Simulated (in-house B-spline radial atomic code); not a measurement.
**Tm²⁶⁺: ionisation energy by several methods**

Wanted: one ionisation energy, Tm²⁶⁺ to configuration [Kr] 4d6, up the ladder of functionals.

The numbers are computed with in-house B-spline radial atomic code version 1 (Dirac-Coulomb, several functionals; spherical all-electron atom at the radial basis limit), except any that are marked as measured or tabulated.

**1. The atom as given**

| Item | Value |
| --- | --- |
| element | thulium (Z = 69) |
| charge | +26 |
| electrons | 43 |
| configuration | [Kr] 4d7 |
| nucleus | Fermi, rms radius 5.226 fm |

The outer shells:

[Kr] 4d7
```
[Kr] core
4d [↑↓][↑↓][↑ ][↑ ][↑ ]
```

The boxes only draw the filling; these runs are spin-restricted and spherical.

**2. LDA (VWN5)**

Settings of the run:

```ini
Z = 69
electrons = 43.0
configuration = [Kr] 4d7
hamiltonian = dirac
method = lda,vwn
spin_polarised = False
nucleus = fermi
rms_radius = 5.2256
mass_number = 169
atomic_mass = 168.934218956
speed_of_light = 137.035999084
```

Results of the run (chosen fields of its result record, rounded):

```text
status: converged
scf [iteration, energy, orbital gradient]:
  - [1, -13207.0454036, 4.18]
  - [2, -13256.5190113, 1.15]
  - [3, -13261.5325729, 0.387]
  - [4, -13262.131136, 0.128]
  - [5, -13262.1996572, 0.0443]
  - [6, -13262.2082244, 0.000869]
  - [7, -13262.2082282, 2.14e-05]
  - [8, -13262.2082282, 4.65e-07]
energy [hartree]: {"total": -13262.2082281, "kinetic": 14713.8012965, "nuclear": -31451.4031184, "coulomb": 3719.26698112, "xc": -243.873387318}
breit [hartree]: {"gaunt": 14.98771, "retardation": -1.580114, "frequency_dependence": -0.2304192}
qed [hartree]: {"self_energy": 10.73189, "uehling": -1.867009, "wichmann_kroll": 0.0665475}
recoil [hartree]: 0.02761984
total_with_corrections [hartree]: -13240.0720107
orbitals [hartree, bohr; first row names the columns]:
  - ["name", "occ", "eps", "<r>", "<r^2>", "<1/r>", "r_max", "density_at_nucleus", "small_component", "breit_shift", "self_energy", "hyperfine_A/g_I (MHz)"]
  - ["1s1/2", 2.0, -2205.6029, 0.020028, 0.00054937, 79.001, 0.012622, 371400.0, 0.066751, 7.0945, 4.3307, 123700000.0]
  - ["2s1/2", 2.0, -398.65384, 0.084371, 0.0084702, 19.035, 0.07214, 50820.0, 0.014937, 0.9029, 0.6129, 16068000.0]
  - ["2p1/2", 2.0, -381.6235, 0.070115, 0.0060957, 19.018, 0.054045, 2625.8, 0.015013, 1.4129, 0.031204, 5114100.0]
  - ["2p3/2", 4.0, -345.66303, 0.077502, 0.0073114, 16.413, 0.060373, "-", 0.013745, 0.99036, 0.070613, 612490.0]
  - ["3s1/2", 2.0, -114.23368, 0.21985, 0.055335, 7.0017, 0.2034, 11274.0, 0.0048726, 0.19853, 0.14003, 3537100.0]
  - ["3p1/2", 2.0, -106.7604, 0.20948, 0.051047, 6.9209, 0.191, 648.28, 0.0048181, 0.29568, 0.011158, 1115300.0]
  - ["3p3/2", 4.0, -99.093856, 0.22303, 0.057634, 6.2567, 0.20406, "-", 0.0044649, 0.20744, 0.018251, 133680.0]
  - ["3d3/2", 4.0, -86.335749, 0.19615, 0.045136, 6.1388, 0.16072, "-", 0.0043385, 0.16879, -0.00099701, 68278.0]
  - ["3d5/2", 6.0, -84.658533, 0.20033, 0.046943, 5.9778, 0.16436, "-", 0.0042389, 0.13258, 0.0032799, 27176.0]
  - ["4s1/2", 2.0, -45.212474, 0.46628, 0.24461, 3.1606, 0.44961, 3193.1, 0.0018384, 0.055896, 0.039533, 999930.0]
  - ["4p1/2", 2.0, -42.114988, 0.46723, 0.24729, 3.081, 0.44805, 183.81, 0.0017767, 0.080099, 0.0030606, 307670.0]
  - ["4p3/2", 4.0, -39.999376, 0.49025, 0.27184, 2.8626, 0.47149, "-", 0.0016654, 0.055874, 0.0050444, 37309.0]
  - ["4d3/2", 2.8, -34.867708, 0.48839, 0.27305, 2.7233, 0.46117, "-", 0.0015378, 0.041421, -0.00018232, 17788.0]
  - ["4d5/2", 4.2, -34.431262, 0.49509, 0.28036, 2.6724, 0.46794, "-", 0.0015091, 0.031645, 0.00092195, 7106.5]
sum_r [bohr^k]: {"-1": 455.8362, "1": 11.67129, "2": 4.978187}
density_at_nucleus [bohr^-3]: 880284.2
radius_at_0.001 [bohr]: 1.312
radius_enclosing [bohr]: {"0.5": 0.2093, "0.9": 0.5661, "0.99": 0.8208}
slater [hartree]:
  F0(4p1/2,4p1/2): 1.9188
  F0(4p1/2,4p3/2): 1.8711
  G2(4p1/2,4p3/2): 0.96341
  F0(4p1/2,4d3/2): 1.8747
  G1(4p1/2,4d3/2): 1.216
  F0(4p1/2,4d5/2): 1.8611
  G3(4p1/2,4d5/2): 0.76387
  F0(4p3/2,4p3/2): 1.8281
  F2(4p3/2,4p3/2): 0.95599
  F0(4p3/2,4d3/2): 1.8304
  F2(4p3/2,4d3/2): 0.94032
  G1(4p3/2,4d3/2): 1.1659
  G3(4p3/2,4d3/2): 0.7459
  F0(4p3/2,4d5/2): 1.8181
  F2(4p3/2,4d5/2): 0.93558
  G1(4p3/2,4d5/2): 1.1677
  G3(4p3/2,4d5/2): 0.7457
  F0(4d3/2,4d3/2): 1.8373
  F2(4d3/2,4d3/2): 0.93764
  F0(4d3/2,4d5/2): 1.8245
  F2(4d3/2,4d5/2): 0.93178
  G2(4d3/2,4d5/2): 0.92865
  G4(4d3/2,4d5/2): 0.63075
  F0(4d5/2,4d5/2): 1.8122
  F2(4d5/2,4d5/2): 0.92658
  F4(4d5/2,4d5/2): 0.62927
ionisation_energy [hartree]: 35.4447599
ionisation_energy_with_corrections [hartree]: 35.4309192
```

Wall time 1.3 s (1 thread, shared host).

The run also solves the next ion with the same method; the record keeps the difference, ionisation_energy. radius_at_0.001 is where the density falls to 0.001 electrons per bohr³.

Radial density 4πr²n(r) and radial functions P(r) = rR(r):

```csv
r (bohr),4πr²n,4p3/2,4d5/2
0.00153,11.14,0.0054,0.0000
0.00222,19.28,0.0108,0.0001
0.00321,31.81,0.0213,0.0003
0.00465,49.49,0.0416,0.0008
0.00673,70.50,0.0790,0.0024
0.00975,89.02,0.1454,0.0066
0.0141,96.05,0.2540,0.0178
0.0204,89.46,0.4120,0.0461
0.0296,86.03,0.5962,0.1132
0.0428,106.0,0.7061,0.2528
0.0620,124.3,0.5551,0.4998
0.0898,104.0,-0.0168,0.8187
0.130,99.14,-0.7881,0.9903
0.188,106.9,-0.9443,0.6182
0.272,55.50,0.1305,-0.4418
0.394,43.60,1.4858,-1.4750
0.571,31.49,1.4839,-1.4404
0.827,4.594,0.5525,-0.6122
1.20,0.08255,0.0653,-0.0931
1.73,0.0001030,0.0018,-0.0037
```

On the record's full grid the radial density has clear maxima near r = 0.014, 0.062, 0.16, 0.47 bohr.

**3. BP86**

Changes to the settings of step 2:

```diff
@@ -4,3 +4,3 @@
 hamiltonian = dirac
-method = lda,vwn
+method = b88,p86
 spin_polarised = False
```

Results of the run:

```text
status: converged
scf [iteration, energy, orbital gradient]:
  - [1, -13217.327718, 4.23]
  - [2, -13267.231877, 1.11]
  - [3, -13272.0706773, 0.378]
  - [4, -13272.6575131, 0.126]
  - [5, -13272.7267206, 0.0427]
  - [6, -13272.7349088, 0.000805]
  - [7, -13272.7349125, 2.15e-05]
  - [8, -13272.7349125, 6.26e-07]
energy [hartree]: {"total": -13272.7349125, "kinetic": 14729.4012587, "nuclear": -31468.0133118, "coulomb": 3720.38547778, "xc": -254.508337071}
breit [hartree]: {"gaunt": 15.00624, "retardation": -1.581113, "frequency_dependence": -0.2308595}
qed [hartree]: {"self_energy": 10.75598, "uehling": -1.871694, "wichmann_kroll": 0.06669207}
recoil [hartree]: 0.02765095
total_with_corrections [hartree]: -13250.5620154
orbitals [hartree, bohr; first row names the columns]:
  - ["name", "occ", "eps", "<r>"]
  - ["1s1/2", 2.0, -2207.8216, 0.020012]
  - ["2s1/2", 2.0, -398.96561, 0.084312]
  - ["2p1/2", 2.0, -381.7988, 0.070084]
  - ["2p3/2", 4.0, -345.78367, 0.077474]
  - ["3s1/2", 2.0, -114.32564, 0.2196]
  - ["3p1/2", 2.0, -106.80861, 0.20932]
  - ["3p3/2", 4.0, -99.127574, 0.22284]
  - ["3d3/2", 4.0, -86.340375, 0.19607]
  - ["3d5/2", 6.0, -84.662013, 0.20024]
  - ["4s1/2", 2.0, -45.259993, 0.4661]
  - ["4p1/2", 2.0, -42.140261, 0.46723]
  - ["4p3/2", 4.0, -40.032014, 0.48998]
  - ["4d3/2", 2.8, -34.873611, 0.4884]
  - ["4d5/2", 4.2, -34.438862, 0.49503]
sum_r [bohr^k]: {"-1": 456.077, "1": 11.66687, "2": 4.973214}
ionisation_energy [hartree]: 35.4512289
ionisation_energy_with_corrections [hartree]: 35.4373645
```

It took 1.2 s on 1 thread, shared host.

**4. All methods side by side**

| method | rung | total energy (hartree) | ΔSCF (eV) | with Breit, QED, recoil (eV) | −ε highest (eV) | corrected ΔSCF less tabulated (eV) |
| --- | --- | --- | --- | --- | --- | --- |
| LDA (VWN5) | LDA | -13262.2082 | 964.50 | 964.12 | 936.92 (4d5/2) | +6.12 |
| BP86 | GGA | -13272.7349 | 964.68 | 964.30 | 937.13 (4d5/2) | +6.30 |

What this shows: Tables give 958 ± 4 eV (tabulated theoretical; NIST Atomic Spectra Database) for the ionisation energy. LDA (VWN5) misses by +6.12 eV, the least, and BP86 by +6.30 eV (0.66 %), the most. All methods miss on the same side by much the same amount, which points to something that they share. Open shells are averaged (over orientations, and over spins where the run is restricted), while tables refer to the lowest levels.

Members of this set that are not shown: 2 used exact exchange with fractional occupations of an open shell, which is unsound here.

Cost against accuracy (CPU time on one thread of a shared host; * marks runs that also wrote radial tables):

| method | CPU time | miss (eV) |
| --- | --- | --- |
| BP86 | 1.2 s | +6.30 |
| LDA (VWN5)* | 1.3 s | +6.12 |
